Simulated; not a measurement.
**AsH₂+ (triplet): one geometry, many settings at distance As1–H2 = 2.049 Å**

What do other methods and options give for AsH₂+ (triplet) at this geometry, and how long do they take?

Computed with an electronic-structure code, Gaussian basis. Level: the settings change from run to run.

14 further runs of the same task are left out: 12 that didn't finish, 2 set aside as unsound or not needed.

### 1 What is computed

The geometry derives from a PBE0/def2-TZVP stationary point (not a proven minimum). One bond is set to the value named and the two fragments are kept rigid. No spin-orbit coupling is included. The filled d shell of As may be among the frozen orbitals whatever the setting's name suggests; the logs give the count.

3 atoms, charge 1, spin multiplicity 3.

Atoms are counted from 1 here; the program's logs count them from 0.

Bond lengths: As1–H3 1.511 Å.

### 2 MP2 on UHF/6-31G

Input file in.yaml:

```yaml
crystal:
  periodic: [false, false, false]
  atoms:
    - {symbol: As, position_ang: [0.000000, -0.022495, 0.006170]}
    - {symbol: H, position_ang: [0.000000, 0.965674, -1.788802]}
    - {symbol: H, position_ang: [0.000000, 0.706400, 1.330181]}
basis:
  gaussian: {orbitals: 6-31G, fitting: {mean_field: def2-universal-jkfit}}
total_charge: 1
magnetization: {spin_polarized: true, initial_magnetization: 2}
correlation: {method: mp2, electrons: valence}
output: {forces: true}
```

Launch:

```sh
> dft run in.yaml --threads 1 --pin off --events-out ev --progress --plain --max-ram 2393MiB
```

The log of the run:

```text
Functional definition: HF
  name "HF"
  cite "Fock, Z. Phys. 61, 126 (1930) doi:10.1007/BF01340294"
  parent pbe
  exchange = exact_x
  correlation = 0
302 factors; integrals over basis functions are off by at most 1.6e-1 eV
mean field evaluation 1: about -60805.8418 eV, gradient 6.6e0 eV
mean field evaluation 2: about -60806.2161 eV, gradient 3.2e0 eV
mean field evaluation 4: about -60806.3152 eV, gradient 8.0e-1 eV
mean field evaluation 8: about -60806.3913 eV, gradient 5.8e-3 eV
mean field -60806.39132135 eV, -2234.5936650073 hartree, gradient 3.2e-6 eV, S^2 2.094615; 0 other end points of the search recorded, 0 dependent functions left out
9 core orbitals not correlated: weight in the atoms' cores, before any rotation towards them, 1.000 or more for the frozen orbitals, at most 0.000 for the correlated occupied ones
reference -60806.39132135 eV, -2234.5936650073 hartree; 9, 7 occupied and 15, 17 virtual orbitals, 302 factors
second order -4.97833603 eV of doubles, -0.00000000 eV of singles
the calculation of the forces begins
Total energy: -60811.36965738 eV, -2234.7766154819 hartree
Atom 0 at     0.000000    -0.022495     0.006170 Å, force    -0.000000     0.988190    -2.454178 eV/Å
Atom 1 at     0.000000     0.965674    -1.788802 Å, force    -0.000000    -1.186673     2.329584 eV/Å
Atom 2 at     0.000000     0.706400     1.330181 Å, force     0.000000     0.198483     0.124594 eV/Å
Dipole moment:     0.000000     0.205321    -0.110023 e Å
```

Run time: 1 s. Hardware: 1 thread of Intel Xeon at 2.50GHz, shared host.

From the report: ⟨S²⟩ of the determinant 2.095 (pure triplet: 2.00).

### 3 CISDT/cc-pVDZ

Input file in.yaml:

```yaml
crystal:
  periodic: [false, false, false]
  atoms:
    - {symbol: As, position_ang: [0.000000, -0.022495, 0.006170]}
    - {symbol: H, position_ang: [0.000000, 0.965674, -1.788802]}
    - {symbol: H, position_ang: [0.000000, 0.706400, 1.330181]}
basis:
  gaussian: {orbitals: cc-pVDZ, fitting: {mean_field: def2-universal-jkfit}}
total_charge: 1
magnetization: {spin_polarized: false, initial_magnetization: 2}
correlation: {active_space: {ras: {orbitals: [2, 2, 19], electrons: 6, max_holes: 3, max_particles: 3}, fixed_orbitals: true}}
```

The command is unchanged.

The log of the run:

```text
Functional definition: HF
  name "HF"
  cite "Fock, Z. Phys. 61, 126 (1930) doi:10.1007/BF01340294"
  parent pbe
  exchange = exact_x
  correlation = 0
302 factors; integrals over basis functions are off by at most 5.9e-1 eV
mean field evaluation 1: about -60814.6195 eV, gradient 7.2e0 eV
mean field evaluation 2: about -60814.9911 eV, gradient 2.4e0 eV
mean field evaluation 4: about -60815.0427 eV, gradient 2.7e-1 eV
mean field evaluation 8: about -60815.0474 eV, gradient 2.0e-6 eV
mean field -60815.04738190 eV, -2234.9117693652 hartree, gradient 2.0e-6 eV, S^2 2.000000; 0 other end points of the search recorded, 0 dependent functions left out
reference -60815.04738190 eV, -2234.9117693652 hartree; 18, 16 occupied and 19, 21 virtual orbitals, 302 factors
state -60818.08088175 eV, -2235.0232484285 hartree
Total energy: -60818.08088175 eV, -2235.0232484285 hartree
```

Run time: 1.9 s. Hardware: 1 thread of Intel Xeon at 2.50GHz, shared host.

From the report: 85,112 determinants.

### 4 CCSD(T) on UHF/aug-cc-pVDZ

Input file in.yaml:

```yaml
crystal:
  periodic: [false, false, false]
  atoms:
    - {symbol: As, position_ang: [0.000000, -0.022495, 0.006170]}
    - {symbol: H, position_ang: [0.000000, 0.965674, -1.788802]}
    - {symbol: H, position_ang: [0.000000, 0.706400, 1.330181]}
basis:
  gaussian: {orbitals: aug-cc-pVDZ}
total_charge: 1
magnetization: {spin_polarized: true, initial_magnetization: 2}
correlation: {method: ccsd_t, electrons: outside_noble_gas, diis_vectors: 4}
```

Launched as before.

The log of the run, cut to the lines that bear on the results:

```text
Functional definition: HF
  name "HF"
  cite "Fock, Z. Phys. 61, 126 (1930) doi:10.1007/BF01340294"
  parent pbe
[...]
592 factors; integrals over basis functions are off by at most 1.0e-3 eV
[...]
mean field -60815.40110060 eV, -2234.9247682878 hartree, gradient 8.8e-6 eV, S^2 2.100964; 2 other end points of the search recorded, 0 dependent functions left out
determinant -60815.40110060 eV, -2234.9247682878 hartree, with singles and doubles -60818.19048338 eV, -2235.0272762140 hartree
determinant -60813.26786925 eV, -2234.8463734814 hartree, with singles and doubles -60815.84204403 eV, -2234.9409726597 hartree
determinant -60812.46734039 eV, -2234.8169545885 hartree, with singles and doubles -60815.17822652 eV, -2234.9165778164 hartree
14 core orbitals not correlated: weight in the atoms' cores, before any rotation towards them, 1.000 or more for the frozen orbitals, at most 0.000 for the correlated occupied ones
reference -60815.40110060 eV, -2234.9247682878 hartree; 4, 2 occupied and 36, 38 virtual orbitals, 592 factors
second order -1.98868321 eV of doubles, -0.00000000 eV of singles
cycle   1  -2.77984985 eV  change   -9.4e-2 eV  update   1.8e-2
[...]
cycle  13  -2.79455803 eV  change    2.7e-6 eV  update   1.7e-6
perturbative correction -0.08278958 eV, -0.0030424609 hartree
Total energy: -60818.27844821 eV, -2235.0305088621 hartree
```

It took 7 s on 1 thread of Intel Xeon at 2.50GHz, shared host.

From the report: ⟨S²⟩ of the determinant 2.101 (pure triplet: 2.00); correlation -2.8773 eV; T1 0.051; largest double amplitude 0.08.

### 5 BCCD on UHF/def2-mTZVP

in.yaml: that of step 4 with these lines changed.

```diff
@@ -7,5 +7,6 @@
 basis:
-  gaussian: {orbitals: aug-cc-pVDZ}
+  gaussian: {orbitals: def2-mTZVP}
 total_charge: 1
 magnetization: {spin_polarized: true, initial_magnetization: 2}
-correlation: {method: ccsd_t, electrons: outside_noble_gas, diis_vectors: 4}
+correlation: {method: bccd, electrons: outside_noble_gas}
+scf: {lower_state_search: full}
```

The command is unchanged.

The log of the run, cut to the lines that bear on the results:

```text
Functional definition: HF
  name "HF"
  cite "Fock, Z. Phys. 61, 126 (1930) doi:10.1007/BF01340294"
  parent pbe
[...]
447 factors; integrals over basis functions are off by at most 5.2e-4 eV
[...]
mean field -60815.93324777 eV, -2234.9443243356 hartree, gradient 3.2e-6 eV, S^2 2.104761; 7 other end points of the search recorded, 0 dependent functions left out
determinant -60815.93324777 eV, -2234.9443243356 hartree, with singles and doubles -60818.50240422 eV, -2235.0387390937 hartree
determinant -60813.85130768 eV, -2234.8678144483 hartree, with singles and doubles -60816.21986887 eV, -2234.9548574667 hartree
determinant -60812.96202352 eV, -2234.8351338584 hartree, with singles and doubles -60815.58387139 eV, -2234.9314849904 hartree
14 core orbitals not correlated: weight in the atoms' cores, before any rotation towards them, 1.000 or more for the frozen orbitals, at most 0.000 for the correlated occupied ones
reference -60815.93324777 eV, -2234.9443243356 hartree; 4, 2 occupied and 24, 26 virtual orbitals, 447 factors
second order -1.79651995 eV of doubles, -0.00000000 eV of singles
cycle   1  -2.57966220 eV  change   -1.2e-1 eV  update   2.3e-2
[...]
cycle  12  -2.57048046 eV  change    2.2e-6 eV  update   6.3e-6
Total energy: -60818.50372824 eV, -2235.0387877502 hartree
```

Run time: 7 s. Hardware: 1 thread of Intel Xeon at 2.50GHz, shared host.

From the report: ⟨S²⟩ of the determinant 2.105 (pure triplet: 2.00); correlation -2.5705 eV; largest double amplitude 0.11.

### 6 MP2 on ROHF/cc-pVDZ

Input file in.yaml:

```yaml
crystal:
  periodic: [false, false, false]
  atoms:
    - {symbol: As, position_ang: [0.000000, -0.022495, 0.006170]}
    - {symbol: H, position_ang: [0.000000, 0.965674, -1.788802]}
    - {symbol: H, position_ang: [0.000000, 0.706400, 1.330181]}
basis:
  gaussian: {orbitals: cc-pVDZ, fitting: {mean_field: def2-universal-jkfit}}
total_charge: 1
magnetization: {spin_polarized: false, initial_magnetization: 2}
hamiltonian: {pseudopotentials: {relativity: scalar}}
correlation: {method: mp2, electrons: outside_noble_gas}
```

Launched as before.

The log of the run:

```text
Functional definition: HF
  name "HF"
  cite "Fock, Z. Phys. 61, 126 (1930) doi:10.1007/BF01340294"
  parent pbe
  exchange = exact_x
  correlation = 0
302 factors; integrals over basis functions are off by at most 5.9e-1 eV
mean field evaluation 1: about -61342.5814 eV, gradient 7.2e0 eV
mean field evaluation 2: about -61342.9499 eV, gradient 2.4e0 eV
mean field evaluation 4: about -61342.9982 eV, gradient 2.3e-1 eV
mean field evaluation 8: about -61343.0016 eV, gradient 2.0e-6 eV
mean field -61343.00162734 eV, -2254.3137300248 hartree, gradient 2.0e-6 eV, S^2 2.000000; 0 other end points of the search recorded, 0 dependent functions left out
mean field evaluation 16: about -61343.3039 eV, gradient 7.5e-3 eV
14 core orbitals not correlated: weight in the atoms' cores, before any rotation towards them, 1.000 or more for the frozen orbitals, at most 0.000 for the correlated occupied ones
reference -61343.00162734 eV, -2254.3137300248 hartree; 4, 2 occupied and 19, 21 virtual orbitals, 302 factors
second order -2.21625847 eV of doubles, -0.07337264 eV of singles
Total energy: -61345.29125845 eV, -2254.3978724162 hartree
Relativity: scalar
```

It took 1.1 s on 1 thread of Intel Xeon at 2.50GHz, shared host.

### 7 BCCD on UHF/STO-3G

Input file in.yaml:

```yaml
crystal:
  periodic: [false, false, false]
  atoms:
    - {symbol: As, position_ang: [0.000000, -0.022495, 0.006170]}
    - {symbol: H, position_ang: [0.000000, 0.965674, -1.788802]}
    - {symbol: H, position_ang: [0.000000, 0.706400, 1.330181]}
basis:
  gaussian: {orbitals: STO-3G}
total_charge: 1
magnetization: {spin_polarized: true, initial_magnetization: 2}
correlation: {method: bccd, electrons: valence}
accuracy: high
output: {forces: true}
```

Same command.

The log of the run, cut to the lines that bear on the results:

```text
Functional definition: HF
  name "HF"
  cite "Fock, Z. Phys. 61, 126 (1930) doi:10.1007/BF01340294"
  parent pbe
[...]
231 factors; integrals over basis functions are off by at most 3.1e-8 eV
[...]
mean field -60139.37264983 eV, -2210.0811809505 hartree, gradient 3.3e-8 eV, S^2 2.100293; 1 other end points of the search recorded, 0 dependent functions left out
determinant -60139.37264983 eV, -2210.0811809505 hartree, with singles and doubles -60140.80955960 eV, -2210.1339864103 hartree
determinant -60136.67644273 eV, -2209.9820971671 hartree, with singles and doubles -60137.64491029 eV, -2210.0176876933 hartree
9 core orbitals not correlated: weight in the atoms' cores, before any rotation towards them, 1.000 or more for the frozen orbitals, at most 0.000 for the correlated occupied ones
reference -60139.37264983 eV, -2210.0811809505 hartree; 9, 7 occupied and 2, 4 virtual orbitals, 231 factors
second order -0.63555794 eV of doubles, -0.00000000 eV of singles
cycle   1  -1.50880349 eV  change   -7.2e-2 eV  update   2.8e-2
[...]
cycle  24  -1.44581500 eV  change   -1.7e-9 eV  update  9.1e-10
[...]
Total energy: -60140.81846483 eV, -2210.1343136716 hartree
Atom 0 at     0.000000    -0.022495     0.006170 Å, force    -0.000000     1.817928    -3.300356 eV/Å
Atom 1 at     0.000000     0.965674    -1.788802 Å, force     0.000000    -1.833584     3.495719 eV/Å
Atom 2 at     0.000000     0.706400     1.330181 Å, force     0.000000     0.015656    -0.195363 eV/Å
Dipole moment:     0.000000     0.141930    -0.104792 e Å
```

Wall time 2.6 s (1 thread of Intel Xeon at 2.50GHz, shared host).

From the report: ⟨S²⟩ of the determinant 2.100 (pure triplet: 2.00); correlation -1.4458 eV; largest double amplitude 0.14.

### 8 MRCISD+Q(4,5)/6-31G*

Input file in.yaml:

```yaml
crystal:
  periodic: [false, false, false]
  atoms:
    - {symbol: As, position_ang: [0.000000, -0.022495, 0.006170]}
    - {symbol: H, position_ang: [0.000000, 0.965674, -1.788802]}
    - {symbol: H, position_ang: [0.000000, 0.706400, 1.330181]}
basis:
  gaussian: {orbitals: "6-31G*"}
total_charge: 1
magnetization: {spin_polarized: false, initial_magnetization: 2}
correlation: {method: fic_mrcisd_q, electrons: outside_noble_gas, active_space: {window: {electrons: 4, orbitals: 5}}}
```

The command is unchanged.

The log of the run, cut to the lines that bear on the results:

```text
Functional definition: HF
  name "HF"
  cite "Fock, Z. Phys. 61, 126 (1930) doi:10.1007/BF01340294"
  parent pbe
[...]
395 factors; integrals over basis functions are off by at most 5.8e-4 eV
[...]
mean field -60807.76335572 eV, -2234.6440863405 hartree, gradient 2.7e-6 eV, S^2 2.000000; 0 other end points of the search recorded, 0 dependent functions left out
reference -60807.76335572 eV, -2234.6440863405 hartree; 18, 16 occupied and 21, 23 virtual orbitals, 395 factors
state -60808.72169771 eV, -2234.6793047587 hartree
contracted CI cycle   1: correlation 0.00000000 eV, 0.0000000000 hartree, residual 9.17e0 eV
contracted CI cycle   2: correlation -1.67909122 eV, -0.0617054643 hartree, residual 1.98e0 eV
contracted CI cycle   3: correlation -1.77540431 eV, -0.0652449050 hartree, residual 6.11e-1 eV
contracted CI cycle   4: correlation -1.78432673 eV, -0.0655727977 hartree, residual 1.76e-1 eV
contracted CI cycle   5: correlation -1.78500415 eV, -0.0655976925 hartree, residual 5.92e-2 eV
contracted CI cycle   6: correlation -1.78508385 eV, -0.0656006217 hartree, residual 2.39e-2 eV
contracted CI cycle   7: correlation -1.78509677 eV, -0.0656010963 hartree, residual 8.50e-3 eV
contracted CI cycle   8: correlation -1.78509835 eV, -0.0656011542 hartree, residual 2.55e-3 eV
contracted CI cycle   9: correlation -1.78509848 eV, -0.0656011591 hartree, residual 6.96e-4 eV
state -60808.72169771 eV, -2234.6793047587 hartree; corrected -60810.59086638 eV, -2234.7479954405 hartree
Total energy: -60810.59086638 eV, -2234.7479954405 hartree
```

Run time: 3.9 s. Hardware: 1 thread of Intel Xeon at 2.50GHz, shared host.

From the report: 48 determinants; active occupations 1.92, 1.00, 1.00, 0.08, 0.01.

### 9 MP2 on ROHF/aug-cc-pVDZ

Input file in.yaml:

```yaml
crystal:
  periodic: [false, false, false]
  atoms:
    - {symbol: As, position_ang: [0.000000, -0.022495, 0.006170]}
    - {symbol: H, position_ang: [0.000000, 0.965674, -1.788802]}
    - {symbol: H, position_ang: [0.000000, 0.706400, 1.330181]}
basis:
  gaussian: {orbitals: aug-cc-pVDZ}
total_charge: 1
magnetization: {spin_polarized: false, initial_magnetization: 2}
correlation: {method: mp2, electrons: valence}
output: {forces: true}
```

Same command.

The log of the run, cut to the lines that bear on the results:

```text
Functional definition: HF
  name "HF"
  cite "Fock, Z. Phys. 61, 126 (1930) doi:10.1007/BF01340294"
  parent pbe
[...]
592 factors; integrals over basis functions are off by at most 1.0e-3 eV
[...]
mean field -60815.11680235 eV, -2234.9143205196 hartree, gradient 2.9e-6 eV, S^2 2.000000; 0 other end points of the search recorded, 0 dependent functions left out
[...]
9 core orbitals not correlated: weight in the atoms' cores, before any rotation towards them, 1.000 or more for the frozen orbitals, at most 0.000 for the correlated occupied ones
reference -60815.11680235 eV, -2234.9143205196 hartree; 9, 7 occupied and 36, 38 virtual orbitals, 592 factors
second order -2.79142757 eV of doubles, -0.07731413 eV of singles
[...]
Total energy: -60817.98554404 eV, -2235.0197448324 hartree
Atom 0 at     0.000000    -0.022495     0.006170 Å, force     0.000000     1.179376    -2.589616 eV/Å
Atom 1 at     0.000000     0.965674    -1.788802 Å, force    -0.000000    -1.319178     2.566504 eV/Å
Atom 2 at     0.000000     0.706400     1.330181 Å, force    -0.000000     0.139802     0.023111 eV/Å
Dipole moment:    -0.000000     0.221119    -0.168356 e Å
```

Wall time 4.9 s (1 thread of Intel Xeon at 2.50GHz, shared host).

### 10 CCSDT(Q)/B on UHF/def2-mTZVP

Input file in.yaml:

```yaml
crystal:
  periodic: [false, false, false]
  atoms:
    - {symbol: As, position_ang: [0.000000, -0.022495, 0.006170]}
    - {symbol: H, position_ang: [0.000000, 0.965674, -1.788802]}
    - {symbol: H, position_ang: [0.000000, 0.706400, 1.330181]}
basis:
  gaussian: {orbitals: def2-mTZVP}
total_charge: 1
magnetization: {spin_polarized: true, initial_magnetization: 2}
correlation: {method: ccsdt_q_b, electrons: outside_noble_gas, diis_vectors: 12}
```

Same command.

The log of the run, cut to the lines that bear on the results:

```text
Functional definition: HF
  name "HF"
  cite "Fock, Z. Phys. 61, 126 (1930) doi:10.1007/BF01340294"
  parent pbe
[...]
613 factors; integrals over basis functions are off by at most 1.7e-7 eV
[...]
mean field -60815.93328598 eV, -2234.9443257395 hartree, gradient 1.6e-6 eV, S^2 2.104763; 2 other end points of the search recorded, 0 dependent functions left out
determinant -60815.93328598 eV, -2234.9443257395 hartree, with singles and doubles -60818.50244228 eV, -2235.0387404923 hartree
determinant -60813.85135903 eV, -2234.8678163352 hartree, with singles and doubles -60816.21992636 eV, -2234.9548595791 hartree
determinant -60812.96207907 eV, -2234.8351358997 hartree, with singles and doubles -60815.58407575 eV, -2234.9314925005 hartree
14 core orbitals not correlated: weight in the atoms' cores, before any rotation towards them, 1.000 or more for the frozen orbitals, at most 0.000 for the correlated occupied ones
reference -60815.93328598 eV, -2234.9443257395 hartree; 4, 2 occupied and 24, 26 virtual orbitals, 613 factors
second order -1.79652712 eV of doubles, -0.00000000 eV of singles
cycle   1  -2.19803323 eV  change   -4.0e-1 eV  update   6.8e-2
[...]
cycle  19  -2.68321098 eV  change    3.1e-7 eV  update   1.9e-7
perturbative correction -0.00269918 eV, -0.0000991930 hartree
Total energy: -60818.61919614 eV, -2235.0430311173 hartree
```

Run time: 15 s. Hardware: 1 thread of Intel Xeon at 2.50GHz, shared host.

From the report: ⟨S²⟩ of the determinant 2.105 (pure triplet: 2.00); correlation -2.6859 eV; T1 0.057; largest double amplitude 0.11.

### 11 All runs side by side

Where basis and cores are those of an earlier FCI/cc-pVDZ run (-60818.1396 eV), and the state is the same kind, the miss against it is given.

| level | correlated | functions | energy (eV) | from FCI (meV) | time |
| --- | --- | --- | --- | --- | --- |
| MP2 on UHF/6-31G | valence | 33 | -60811.3697 |  | 1 s |
| CISDT/cc-pVDZ | outside noble gas | 37 | -60818.0809 | 58.7 | 1.9 s |
| CCSD(T) on UHF/aug-cc-pVDZ | outside noble gas | 54 | -60818.2784 |  | 7 s |
| BCCD on UHF/def2-mTZVP | outside noble gas | 42 | -60818.5037 |  | 7 s |
| MP2 on ROHF/cc-pVDZ (relativity set) | outside noble gas | 37 | -61345.2913 |  | 1.1 s |
| BCCD on UHF/STO-3G | valence | 20 | -60140.8185 |  | 2.6 s |
| MRCISD+Q(4,5)/6-31G* | outside noble gas | 39 | -60810.5909 |  | 3.9 s |
| MP2 on ROHF/aug-cc-pVDZ | valence | 54 | -60817.9855 |  | 4.9 s |
| CCSDT(Q)/B on UHF/def2-mTZVP | outside noble gas | 42 | -60818.6192 |  | 15 s |

### 12 What came out

```
quantity                               value
    runs                                   9
quickest               MP2 on UHF/6-31G, 1 s
 slowest  CCSDT(Q)/B on UHF/def2-mTZVP, 15 s
```

**Reading.** Total energies in different bases, with other cores or another treatment of relativity can't be set against each other. CCSDT(Q)/B on UHF/def2-mTZVP took 14 times as long as MP2 on UHF/6-31G; the jobs differ in more than the method.
